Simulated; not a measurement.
Crystal: TePd3.

```
CELL_PARAMETERS angstrom
-2.29868 2.29868 3.26770
2.29868 -2.29868 3.26770
2.29868 2.29868 -3.26770
ATOMIC_POSITIONS crystal
Te 0.00000 0.00000 0.00000
Pd 0.50000 0.50000 0.00000
Pd 0.25000 0.75000 0.50000
Pd 0.75000 0.25000 0.50000
```

The cell comes from a database or a generator and needn't be the stable form of this composition.

Base run:

```yaml
Program: an electronic-structure code
Functional: PBEsol
Potentials_or_basis: all-electron LAPW, scalar-relativistic
Cutoff: 252 eV
Density_cutoff: 1009 eV
Basis_error_allowed: 0.001 eV/atom
k_mesh: 8 × 8 × 8
Occupations: fermi-dirac, width 0.05 eV
Spin: no spin polarisation
```

Its results: pressure -7.8 GPa.

The run is repeated on the same cell with these changes: functional from PBEsol to LDA; basis error allowed from 0.001 eV/atom to 0.002 eV/atom. What comes out?

Pressure -11.6 GPa.

Not every run made on this cell is shown here.

Of two timed runs behind this (inputs of 4 atoms), the shorter took 34 s of wall time and the longer 47 s, on 2 threads of Arm Neoverse V2 or Intel Xeon Platinum 8259CL (Skylake/Cascade Lake). The hosts were shared, so the times are rough. The program was a development build.
